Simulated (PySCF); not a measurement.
# CdAg radical: EPR parameters

What do calculations give for the EPR parameters of CdAg radical (`[Ag][Cd]`)?

Programs: PySCF 2.14.0, with routines of our own; each step states its level. All values are computed. Atoms count from 0.

**The experiment to reproduce.**

From Aldegunde, Hutson, Hyperfine structure of 2Sigma molecules containing alkaline-earth atoms, arXiv:1711.09467: a(iso) of 111Cd -2053 MHz; a(iso) of 107Ag -1327 MHz.

The runs below are set against these values where they give the same quantity.

### 1 The system as given

2 atoms, charge 0, multiplicity 2; geometry from: GFN2-xTB.

### 2 Relaxing the molecule at PBE0-D3(BJ)/def2-SVP

What the job is given:

```
{"job": {"xc": "PBE0", "basis": "def2-SVP", "d3": "d3bj", "grid": 1, "maxiter": 30, "shake": 0.01, "kind": "geom"}, "charge": 0, "multiplicity": 2}
Ag     1.376140    -0.028750     0.001700
Cd    -1.358650    -0.000070    -0.013820
```

Run with:

```
> OMP_NUM_THREADS=1 python heavy_run.py task.json out
```

This one command runs all jobs of the session in turn.

What it wrote:

```text
step   0  E = -314.68100893  max force = 0.002376
step   1  E = -314.68111091  max force = 0.000481
step   2  E = -314.68111542  max force = 0.000255
optimisation converged
```

It took 5 s on 1 thread of Intel Xeon 6975P-C, shared host; peak memory 0.29 GiB.

The steps of the relaxation:

```
step  energy from step 0 (eV)  largest force component (eV/Å)
   0                   0.0000                          0.1222
   1                  -0.0028                          0.0247
   2                  -0.0029                          0.0131
```

The bond:

```
   bond  before (Å)  after (Å)  change (Å)
Ag0–Cd1       2.735      2.773      +0.038
```

The end geometry stands in the next job.

```
                         at the end point         value
  point group (found at 0.08 Å tolerance)         Cinfv
rotational constants (GHz, main isotopes)  1.191, 1.191
                        dipole moment (D)          0.59
                                     ⟨S²⟩         0.758
```

### 3 EPR parameters: PBE0/pcH-1 Ag:dyall-v2z Cd:dyall-v2z, spin–orbit

What the job is given:

```
{"job": {"kind": "hepr", "xc": "PBE0", "basis": {"default": "pcH-1", "Ag": "dyall-v2z", "Cd": "dyall-v2z"}, "rel": "so"}, "charge": 0, "multiplicity": 2}
Ag     1.386731    -0.030127    -0.004133
Cd    -1.386511    -0.003709    -0.012489
```

Level: PBE0/pcH-1 Ag:dyall-v2z Cd:dyall-v2z EPR parameters from three collinear SCF solutions, X2C with spin-orbit coupling, screened-nuclear two-electron part, Gaussian nuclei, gas phase.

What it wrote:

```text
spin-free SCF
coarse grid: 16416 points
cycle   1  E = -10908.7987778660  dE = -3.655e-01  |g| = 3.147e-01  |ddm| = 9.666e-01
cycle   2  E = -10908.7901121378  dE =  8.666e-03  |g| = 3.772e-01  |ddm| = 4.225e-01
cycle   3  E = -10908.8108790543  dE = -2.077e-02  |g| = 4.907e-02  |ddm| = 1.732e-01
cycle   4  E = -10908.8111078851  dE = -2.288e-04  |g| = 2.940e-02  |ddm| = 6.275e-02
cycle   5  E = -10908.8113521968  dE = -2.443e-04  |g| = 3.942e-03  |ddm| = 2.567e-02
cycle   6  E = -10908.8113633939  dE = -1.120e-05  |g| = 1.387e-03  |ddm| = 8.567e-03
cycle   7  E = -10908.8113670327  dE = -3.639e-06  |g| = 8.793e-04  |ddm| = 5.184e-03
final grid: 28848 points
cycle   8  E = -10908.8112918687  dE = -3.388e-06  |g| = 2.395e-03  |ddm| = 2.290e-03
cycle   9  E = -10908.8112918288  dE =  3.987e-08  |g| = 1.596e-03  |ddm| = 1.642e-03
cycle  10  E = -10908.8112921526  dE = -3.237e-07  |g| = 8.072e-04  |ddm| = 1.286e-03
cycle  11  E = -10908.8112922620  dE = -1.094e-07  |g| = 1.196e-04  |ddm| = 4.694e-04
cycle  12  E = -10908.8112922672  dE = -5.231e-09  |g| = 3.668e-05  |ddm| = 1.117e-04
converged SCF energy = -10908.8112922672
two-component SCF, magnetisation along principal axis 1
cycle   1  E = -10907.8709922059  dE = -1.091e+04  |FDS-SDF| = 1.103e+02
cycle   2  E = -10909.9969413942  dE = -2.126e+00  |FDS-SDF| = 3.866e-01
cycle   3  E = -10909.9976556153  dE = -7.142e-04  |FDS-SDF| = 1.240e-02
cycle   4  E = -10909.9976606393  dE = -5.024e-06  |FDS-SDF| = 7.964e-03
cycle   5  E = -10909.9976634085  dE = -2.769e-06  |FDS-SDF| = 2.587e-03
cycle   6  E = -10909.9976640767  dE = -6.683e-07  |FDS-SDF| = 7.277e-04
cycle   7  E = -10909.9976641711  dE = -9.433e-08  |FDS-SDF| = 2.953e-04
cycle   8  E = -10909.9976641964  dE = -2.530e-08  |FDS-SDF| = 5.984e-05
converged, E = -10909.9976641964
two-component SCF, magnetisation along principal axis 2
cycle   1  E = -10907.8709922059  dE = -1.091e+04  |FDS-SDF| = 1.103e+02
cycle   2  E = -10909.9969415055  dE = -2.126e+00  |FDS-SDF| = 3.866e-01
cycle   3  E = -10909.9976556481  dE = -7.141e-04  |FDS-SDF| = 1.240e-02
cycle   4  E = -10909.9976606319  dE = -4.984e-06  |FDS-SDF| = 7.964e-03
cycle   5  E = -10909.9976633919  dE = -2.760e-06  |FDS-SDF| = 2.585e-03
cycle   6  E = -10909.9976640535  dE = -6.617e-07  |FDS-SDF| = 7.252e-04
cycle   7  E = -10909.9976641452  dE = -9.164e-08  |FDS-SDF| = 2.922e-04
cycle   8  E = -10909.9976641692  dE = -2.405e-08  |FDS-SDF| = 5.673e-05
converged, E = -10909.9976641692
two-component SCF, magnetisation along principal axis 3
cycle   1  E = -10907.8709922060  dE = -1.091e+04  |FDS-SDF| = 1.103e+02
cycle   2  E = -10909.9969415056  dE = -2.126e+00  |FDS-SDF| = 3.866e-01
cycle   3  E = -10909.9976556482  dE = -7.141e-04  |FDS-SDF| = 1.240e-02
cycle   4  E = -10909.9976606320  dE = -4.984e-06  |FDS-SDF| = 7.964e-03
cycle   5  E = -10909.9976633919  dE = -2.760e-06  |FDS-SDF| = 2.585e-03
cycle   6  E = -10909.9976640536  dE = -6.617e-07  |FDS-SDF| = 7.252e-04
cycle   7  E = -10909.9976641453  dE = -9.166e-08  |FDS-SDF| = 2.922e-04
cycle   8  E = -10909.9976641693  dE = -2.402e-08  |FDS-SDF| = 5.673e-05
converged, E = -10909.9976641693

g tensor 1.96156 1.96156 2.00183   isotropic 1.97499

Hyperfine (MHz)
atom isotope      a_iso        A1        A2        A3
  0  107Ag    -1267.47   -1268.62   -1268.62   -1265.18
  1  111Cd    -1994.38   -2106.14   -1938.51   -1938.51

Field gradients (au) and densities at the nuclei (bohr^-3)
atom        Vxx        Vyy        Vzz        centre      nuclear mean
  0 Ag     0.0972     0.0972    -0.1943     143622.396     140439.284
  1 Cd     0.5505     0.5505    -1.1009     157241.005     153499.310
without picture change
  0 Ag                          -0.2611                    295802.874
  1 Cd                          -1.2143                    326704.944
```

It took 75 s on 1 thread of Intel Xeon 6975P-C, shared host; peak memory 0.93 GiB.

Key values:

```
quantity   value
  g(iso)  1.9750
```

Mulliken spin populations:

```
atom  value (e)
 Ag0       0.70
 Cd1       0.30
```

### 4 EPR parameters: PBE0/pcH-1 Ag:dyall-v2z Cd:dyall-v2z, spin-free

What the job is given:

```
{"job": {"kind": "hepr", "xc": "PBE0", "basis": {"default": "pcH-1", "Ag": "dyall-v2z", "Cd": "dyall-v2z"}, "rel": "sf"}, "charge": 0, "multiplicity": 2}
Ag     1.386731    -0.030127    -0.004133
Cd    -1.386511    -0.003709    -0.012489
```

With the program's defaults for keys left out, this is: PBE0/pcH-1 Ag:dyall-v2z Cd:dyall-v2z EPR parameters from three collinear SCF solutions, X2C without spin-orbit coupling, Gaussian nuclei, gas phase.

What it wrote:

```text
spin-free SCF
coarse grid: 16416 points
cycle   1  E = -10908.7987778660  dE = -3.655e-01  |g| = 3.147e-01  |ddm| = 9.666e-01
cycle   2  E = -10908.7901121378  dE =  8.666e-03  |g| = 3.772e-01  |ddm| = 4.225e-01
cycle   3  E = -10908.8108790543  dE = -2.077e-02  |g| = 4.907e-02  |ddm| = 1.732e-01
cycle   4  E = -10908.8111078851  dE = -2.288e-04  |g| = 2.940e-02  |ddm| = 6.275e-02
cycle   5  E = -10908.8113521968  dE = -2.443e-04  |g| = 3.942e-03  |ddm| = 2.567e-02
cycle   6  E = -10908.8113633939  dE = -1.120e-05  |g| = 1.387e-03  |ddm| = 8.567e-03
cycle   7  E = -10908.8113670327  dE = -3.639e-06  |g| = 8.793e-04  |ddm| = 5.184e-03
final grid: 28848 points
cycle   8  E = -10908.8112918687  dE = -3.388e-06  |g| = 2.395e-03  |ddm| = 2.290e-03
cycle   9  E = -10908.8112918288  dE =  3.987e-08  |g| = 1.596e-03  |ddm| = 1.642e-03
cycle  10  E = -10908.8112921526  dE = -3.237e-07  |g| = 8.072e-04  |ddm| = 1.286e-03
cycle  11  E = -10908.8112922620  dE = -1.094e-07  |g| = 1.196e-04  |ddm| = 4.694e-04
cycle  12  E = -10908.8112922672  dE = -5.231e-09  |g| = 3.668e-05  |ddm| = 1.117e-04
converged SCF energy = -10908.8112922672
two-component SCF, magnetisation along principal axis 1
cycle   1  E = -10908.8112922664  dE = -1.091e+04  |FDS-SDF| = 5.187e-05
cycle   2  E = -10908.8112922693  dE = -2.923e-09  |FDS-SDF| = 5.330e-05
converged, E = -10908.8112922693
two-component SCF, magnetisation along principal axis 2
cycle   1  E = -10908.8112922664  dE = -1.091e+04  |FDS-SDF| = 5.187e-05
cycle   2  E = -10908.8112922694  dE = -2.932e-09  |FDS-SDF| = 5.330e-05
converged, E = -10908.8112922694
two-component SCF, magnetisation along principal axis 3
cycle   1  E = -10908.8112922664  dE = -1.091e+04  |FDS-SDF| = 5.187e-05
cycle   2  E = -10908.8112922693  dE = -2.903e-09  |FDS-SDF| = 5.330e-05
converged, E = -10908.8112922693

g tensor 2.00256 2.00289 2.00289   isotropic 2.00278

Hyperfine (MHz)
atom isotope      a_iso        A1        A2        A3
  0  107Ag    -1269.54   -1270.65   -1270.65   -1267.34
  1  111Cd    -2004.63   -2082.18   -1965.86   -1965.86

Field gradients (au) and densities at the nuclei (bohr^-3)
atom        Vxx        Vyy        Vzz        centre      nuclear mean
  0 Ag     0.0963     0.0964    -0.1927     143570.107     140386.927
  1 Cd     0.5473     0.5473    -1.0945     157177.569     153435.788
without picture change
  0 Ag                          -0.2609                    295810.160
  1 Cd                          -1.2082                    326713.663
```

Wall time 33 s (1 thread of Intel Xeon 6975P-C, shared host); peak memory 0.84 GiB.

Key values:

```
quantity   value
  g(iso)  2.0028
```

### 5 EPR parameters: PBE0/pcH-1 Ag:dyall-v2z Cd:dyall-v2z, non-relativistic

What the job is given:

```
{"job": {"kind": "hepr", "xc": "PBE0", "basis": {"default": "pcH-1", "Ag": "dyall-v2z", "Cd": "dyall-v2z"}, "rel": "nr"}, "charge": 0, "multiplicity": 2}
Ag     1.386731    -0.030127    -0.004133
Cd    -1.386511    -0.003709    -0.012489
```

Method: PBE0/pcH-1 Ag:dyall-v2z Cd:dyall-v2z EPR parameters from three collinear SCF solutions, non-relativistic, Gaussian nuclei, gas phase.

What it wrote:

```text
non-relativistic SCF
coarse grid: 16416 points
cycle   1  E = -10666.4552536085  dE = -2.543e+02  |g| = 6.036e+00  |ddm| = 1.670e+00
cycle   2  E = -10666.4127355487  dE =  4.252e-02  |g| = 2.311e+00  |ddm| = 1.047e+00
cycle   3  E = -10666.4964861195  dE = -8.375e-02  |g| = 1.458e+00  |ddm| = 1.198e+00
cycle   4  E = -10666.7781258313  dE = -2.816e-01  |g| = 3.111e-01  |ddm| = 7.704e-01
cycle   5  E = -10666.7979518991  dE = -1.983e-02  |g| = 9.445e-02  |ddm| = 2.324e-01
cycle   6  E = -10666.7994280906  dE = -1.476e-03  |g| = 9.043e-03  |ddm| = 6.211e-02
cycle   7  E = -10666.7994460364  dE = -1.795e-05  |g| = 1.996e-03  |ddm| = 7.059e-03
cycle   8  E = -10666.7994479471  dE = -1.911e-06  |g| = 6.935e-04  |ddm| = 3.061e-03
final grid: 28848 points
cycle   9  E = -10666.7992527711  dE = -8.497e-07  |g| = 9.047e-04  |ddm| = 2.342e-03
cycle  10  E = -10666.7992528585  dE = -8.744e-08  |g| = 1.007e-03  |ddm| = 1.928e-03
cycle  11  E = -10666.7992531380  dE = -2.795e-07  |g| = 1.668e-04  |ddm| = 7.971e-04
cycle  12  E = -10666.7992531658  dE = -2.779e-08  |g| = 1.223e-04  |ddm| = 4.236e-04
cycle  13  E = -10666.7992531771  dE = -1.135e-08  |g| = 3.141e-05  |ddm| = 2.494e-04
cycle  14  E = -10666.7992531822  dE = -5.060e-09  |g| = 1.827e-05  |ddm| = 3.241e-04
converged SCF energy = -10666.7992531822
two-component SCF, magnetisation along principal axis 1
cycle   1  E = -10666.7992531822  dE = -1.067e+04  |FDS-SDF| = 2.583e-05
cycle   2  E = -10666.7992531822  dE = -3.092e-11  |FDS-SDF| = 3.339e-05
converged, E = -10666.7992531822
two-component SCF, magnetisation along principal axis 2
cycle   1  E = -10666.7992531822  dE = -1.067e+04  |FDS-SDF| = 2.583e-05
cycle   2  E = -10666.7992531822  dE =  1.455e-11  |FDS-SDF| = 3.340e-05
converged, E = -10666.7992531822
two-component SCF, magnetisation along principal axis 3
cycle   1  E = -10666.7992531822  dE = -1.067e+04  |FDS-SDF| = 2.583e-05
cycle   2  E = -10666.7992531822  dE = -9.095e-12  |FDS-SDF| = 3.340e-05
converged, E = -10666.7992531822

Hyperfine (MHz)
atom isotope      a_iso        A1        A2        A3
  0  107Ag     -859.87    -860.96    -860.96    -857.70
  1  111Cd    -1441.52   -1523.23   -1400.66   -1400.66

Field gradients (au) and densities at the nuclei (bohr^-3)
atom        Vxx        Vyy        Vzz        centre      nuclear mean
  0 Ag     0.1036     0.1036    -0.2071      72275.417      72059.997
  1 Cd     0.5813     0.5813    -1.1626      77052.852      76812.606
```

Run time: 26 s. Hardware: 1 thread of Intel Xeon 6975P-C, shared host; peak memory 0.76 GiB.

### 6 Outcome

| quantity | value |
| --- | --- |
| point group | Cinfv |
| rotational constants (main isotopes) | 1.19, 1.19 GHz |
| g(iso) (step 3, PBE0/pcH-1 Ag:dyall-v2z Cd:dyall-v2z, spin–orbit) | 1.9750 |
| a(iso) (step 3, PBE0/pcH-1 Ag:dyall-v2z Cd:dyall-v2z, spin–orbit) | 111Cd Cd1 -1994.4, 107Ag Ag0 -1267.5 MHz |
| g(iso) (step 4, PBE0/pcH-1 Ag:dyall-v2z Cd:dyall-v2z, spin-free) | 2.0028 |
| a(iso) (step 4, PBE0/pcH-1 Ag:dyall-v2z Cd:dyall-v2z, spin-free) | 111Cd Cd1 -2004.6, 107Ag Ag0 -1269.5 MHz |
| a(iso) (step 5, PBE0/pcH-1 Ag:dyall-v2z Cd:dyall-v2z, non-relativistic) | 111Cd Cd1 -1441.5, 107Ag Ag0 -859.9 MHz |

What this shows: Relaxing lowered the energy by 0.003 eV in 2 steps; the close pair that moved most is Ag0–Cd1, from 2.735 to 2.773 Å. Without spin-orbit coupling g stays near the free electron's, so those rows hold no g shift.

Measured a(iso) of 111Cd: -2053 MHz (Ar matrix; Aldegunde, Hutson, Hyperfine structure of 2Sigma molecules containing alkaline-earth atoms, arXiv:1711.09467); step 3, PBE0/pcH-1 Ag:dyall-v2z Cd:dyall-v2z, spin–orbit gives -1994 MHz.

Measured a(iso) of 107Ag: -1327 MHz (Ar matrix; Aldegunde, Hutson, Hyperfine structure of 2Sigma molecules containing alkaline-earth atoms, arXiv:1711.09467); step 3, PBE0/pcH-1 Ag:dyall-v2z Cd:dyall-v2z, spin–orbit gives -1267 MHz.

Measured a(iso) of 111Cd: -2053 MHz (Ar matrix; Aldegunde, Hutson, Hyperfine structure of 2Sigma molecules containing alkaline-earth atoms, arXiv:1711.09467); step 4, PBE0/pcH-1 Ag:dyall-v2z Cd:dyall-v2z, spin-free gives -2005 MHz.

Measured a(iso) of 107Ag: -1327 MHz (Ar matrix; Aldegunde, Hutson, Hyperfine structure of 2Sigma molecules containing alkaline-earth atoms, arXiv:1711.09467); step 4, PBE0/pcH-1 Ag:dyall-v2z Cd:dyall-v2z, spin-free gives -1270 MHz.

Measured a(iso) of 111Cd: -2053 MHz (Ar matrix; Aldegunde, Hutson, Hyperfine structure of 2Sigma molecules containing alkaline-earth atoms, arXiv:1711.09467); step 5, PBE0/pcH-1 Ag:dyall-v2z Cd:dyall-v2z, non-relativistic gives -1442 MHz.

Measured a(iso) of 107Ag: -1327 MHz (Ar matrix; Aldegunde, Hutson, Hyperfine structure of 2Sigma molecules containing alkaline-earth atoms, arXiv:1711.09467); step 5, PBE0/pcH-1 Ag:dyall-v2z Cd:dyall-v2z, non-relativistic gives -860 MHz.
